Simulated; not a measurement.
# H₇N₂OScSi: single points with varied inputs, part 2 of 2

Gaussian basis; the settings change from run to run. The steps go on from the part before.

**9. B2PLYP/def2-mTZVP**

This run has atoms shaken by 0.08 Å, the search for lower states set to light.

The input, in.yaml:

```yaml
crystal:
  periodic: [false, false, false]
  atoms:
    - {symbol: N, position_ang: [-1.034792, 1.853920, 1.526447]}
    - {symbol: Sc, position_ang: [-0.235882, 0.050316, 0.833762]}
    - {symbol: N, position_ang: [-0.052969, -1.372658, 2.079059]}
    - {symbol: O, position_ang: [0.194628, -0.131420, -0.959536]}
    - {symbol: Si, position_ang: [0.554433, -0.380241, -2.553858]}
    - {symbol: H, position_ang: [-1.341878, 2.074368, 2.429291]}
    - {symbol: H, position_ang: [-1.150371, 2.755575, 0.996658]}
    - {symbol: H, position_ang: [-0.149149, -1.349786, 3.121904]}
    - {symbol: H, position_ang: [0.386159, -2.396884, 1.781379]}
    - {symbol: H, position_ang: [1.562339, 0.796552, -3.042298]}
    - {symbol: H, position_ang: [1.282787, -1.594155, -2.662614]}
    - {symbol: H, position_ang: [-0.427913, -0.148562, -3.500083]}
basis:
  gaussian: {orbitals: def2-mTZVP}
hamiltonian: {xc: {name: B2PLYP}}
scf: {lower_state_search: light}
output: {forces: true}
```

Started as:

```
$ dft run in.yaml --threads 4 --pin off --events-out ev --progress --plain --max-ram 11315MiB
```

The log of the run (excerpt; [...] marks lines left out):

```text
Functional definition: B2PLYP
  name "B2PLYP"
  cite "Grimme, J. Chem. Phys. 124, 034108 (2006) doi:10.1063/1.2148954"
  cite "Becke, Phys. Rev. A 38, 3098 (1988) doi:10.1103/PhysRevA.38.3098"
  cite "Lee, Yang & Parr, Phys. Rev. B 37, 785 (1988) doi:10.1103/PhysRevB.37.785"
[...]
1400 factors; integrals over basis functions are off by at most 1.2e-3 eV
[...]
mean field -33702.79297594 eV, -1238.5547972923 hartree, gradient 2.2e-6 eV, S^2 0.000000; 0 other end points of the search recorded, 0 dependent functions left out
13 core orbitals not correlated: weight in the atoms' cores, before any rotation towards them, 1.000 or more for the frozen orbitals, at most 0.000 for the correlated occupied ones
reference -33702.79317915 eV, -1238.5548047601 hartree; 19, 19 occupied and 106, 106 virtual orbitals, 1400 factors
second order -30.52396764 eV of doubles, -0.00000000 eV of singles
[...]
Atom 2 at    -0.052969    -1.372658     2.079059 Å, force     1.687201    -4.774196     1.323751 eV/Å
Atom 3 at     0.194628    -0.131420    -0.959536 Å, force     0.088528    -0.479255    -2.135024 eV/Å
Atom 4 at     0.554433    -0.380241    -2.553858 Å, force     2.877232     2.870760     1.309017 eV/Å
Atom 5 at    -1.341878     2.074368     2.429291 Å, force    -0.551120     0.189124     1.826826 eV/Å
Atom 6 at    -1.150371     2.755575     0.996658 Å, force     0.226074    -1.299411     0.437854 eV/Å
Atom 7 at    -0.149149    -1.349786     3.121904 Å, force     0.138089    -0.321666    -1.188455 eV/Å
Atom 8 at     0.386159    -2.396884     1.781379 Å, force    -1.507152     3.312686     1.266140 eV/Å
Atom 9 at     1.562339     0.796552    -3.042298 Å, force    -0.838469    -1.294829     0.657489 eV/Å
Atom 10 at     1.282787    -1.594155    -2.662614 Å, force     0.330904    -1.220492    -0.310062 eV/Å
Atom 11 at    -0.427913    -0.148562    -3.500083 Å, force    -2.019045    -0.207800    -1.150300 eV/Å
Dipole moment:    -0.052230    -0.273894     0.306928 e Å
```

Run time: 7.5 s. Hardware: 4 threads of Intel Xeon Platinum 8259CL at 2.50GHz, shared host; peak memory 0.54 GiB.

Largest force 5.234 eV/Å, dipole 1.99 D.

**10. PBEsol/def2-mTZVPP**

The input, in.yaml:

```yaml
crystal:
  periodic: [false, false, false]
  atoms:
    - {symbol: N, position_ang: [-1.018324, 1.783115, 1.499620]}
    - {symbol: Sc, position_ang: [-0.215631, 0.096695, 0.825144]}
    - {symbol: N, position_ang: [0.070818, -1.397956, 2.100264]}
    - {symbol: O, position_ang: [0.265479, -0.088510, -1.009944]}
    - {symbol: Si, position_ang: [0.676637, -0.274106, -2.569105]}
    - {symbol: H, position_ang: [-1.305662, 1.967014, 2.453280]}
    - {symbol: H, position_ang: [-1.219376, 2.617775, 0.963383]}
    - {symbol: H, position_ang: [-0.154640, -1.393977, 3.087640]}
    - {symbol: H, position_ang: [0.466823, -2.305586, 1.890180]}
    - {symbol: H, position_ang: [1.653052, 0.771040, -2.988586]}
    - {symbol: H, position_ang: [1.302151, -1.607093, -2.802193]}
    - {symbol: H, position_ang: [-0.521339, -0.168410, -3.449672]}
basis:
  gaussian: {orbitals: def2-mTZVPP}
hamiltonian: {xc: {name: PBEsol}}
output: {forces: true}
```

The command is unchanged.

The log of the run (excerpt; [...] marks lines left out):

```text
Functional definition: PBEsol
  name "PBEsol"
  cite "Perdew et al., Phys. Rev. Lett. 100, 136406 (2008) doi:10.1103/PhysRevLett.100.136406"
  cite "Perdew, Burke & Ernzerhof, Phys. Rev. Lett. 77, 3865 (1996) doi:10.1103/PhysRevLett.77.3865"
  parent pbesol
[...]
1531 factors; their error is unknown
[...]
mean field -33651.66560295 eV, -1236.6759009904 hartree, gradient 8.0e-5 eV, S^2 0.000000; 0 other end points of the search recorded, 0 dependent functions left out
[...]
reference -33651.66564886 eV, -1236.6759026775 hartree; 32, 32 occupied and 135, 135 virtual orbitals, 1531 factors
Total energy: -33651.66564886 eV, -1236.6759026775 hartree
Atom 0 at    -1.018324     1.783115     1.499620 Å, force     0.199907    -0.412702    -0.177533 eV/Å
Atom 1 at    -0.215631     0.096695     0.825144 Å, force    -0.012346     0.003629     0.046560 eV/Å
Atom 2 at     0.070818    -1.397956     2.100264 Å, force    -0.066756     0.363941    -0.321003 eV/Å
Atom 3 at     0.265479    -0.088510    -1.009944 Å, force    -0.125135     0.063774     0.461819 eV/Å
Atom 4 at     0.676637    -0.274106    -2.569105 Å, force     0.096923    -0.051720    -0.346838 eV/Å
Atom 5 at    -1.305662     1.967014     2.453280 Å, force    -0.132878     0.071108     0.467196 eV/Å
Atom 6 at    -1.219376     2.617775     0.963383 Å, force    -0.093405     0.399483    -0.270872 eV/Å
Atom 7 at    -0.154640    -1.393977     3.087640 Å, force    -0.115672     0.020640     0.477056 eV/Å
Atom 8 at     0.466823    -2.305586     1.890180 Å, force     0.193258    -0.437149    -0.113854 eV/Å
Atom 9 at     1.653052     0.771040    -2.988586 Å, force     0.135683     0.148040    -0.060138 eV/Å
Atom 10 at     1.302151    -1.607093    -2.802193 Å, force     0.088288    -0.185869    -0.038080 eV/Å
Atom 11 at    -0.521339    -0.168410    -3.449672 Å, force    -0.167866     0.016825    -0.124313 eV/Å
Dipole moment:    -0.100534     0.039683     0.386728 e Å
```

It took 1.9 s on 4 threads of Intel Xeon Platinum 8259CL at 2.50GHz, shared host.

Largest force 0.492 eV/Å, dipole 1.93 D.

**11. The runs in one table**

```csv
level,charge,multiplicity,geometry,functions,energy (eV),time
r2SCAN50/aug-pcseg-2,0,1,relaxed,430,-33719.686,15 s
B2GP-PLYP/def2-SVPD,0,1,relaxed,177,-33697.970,12 s
HF/x2c-TZVPPall,0,1,shaken,297,-33771.435,6 s
SVWN5/def2-TZVPP,1,2,shaken,297,-33591.676,11 s
BHLYP/cc-pVDZ,0,1,shaken,138,-33718.629,16 s
B97M-V/aug-pcseg-2,0,1,relaxed,430,-33717.668,22 s
BLYP/aug-cc-pVDZ,0,1,shaken,218,-33723.698,3.4 s
B2PLYP/def2-mTZVP,0,1,shaken,138,-33711.035,7.5 s
PBEsol/def2-mTZVPP,0,1,relaxed,167,-33651.666,1.9 s
```

**12. Summary of results**

What follows sums up all 2 parts.

| quantity | value |
| --- | --- |
| runs | 9 |
| quickest | PBEsol/def2-mTZVPP, 1.9 s |
| slowest | B97M-V/aug-pcseg-2, 22 s |
| spread of total energies, same state and geometry | 68.0 eV |
| dipole, same state and geometry | 1.75 to 1.93 D |

What this shows: B97M-V/aug-pcseg-2 took 11 times as long as PBEsol/def2-mTZVPP. The jobs differ in tasks and options as well as level. Total energies at one charge and spin differ by 68 eV between levels, so only differences within one level mean anything. At the PBE0-D4/def2-TZVP geometry and in the same state, the sound runs without point charges leave forces up to 1.27 eV/Å (B2GP-PLYP/def2-SVPD), against 15.1 eV/Å where the atoms were moved.
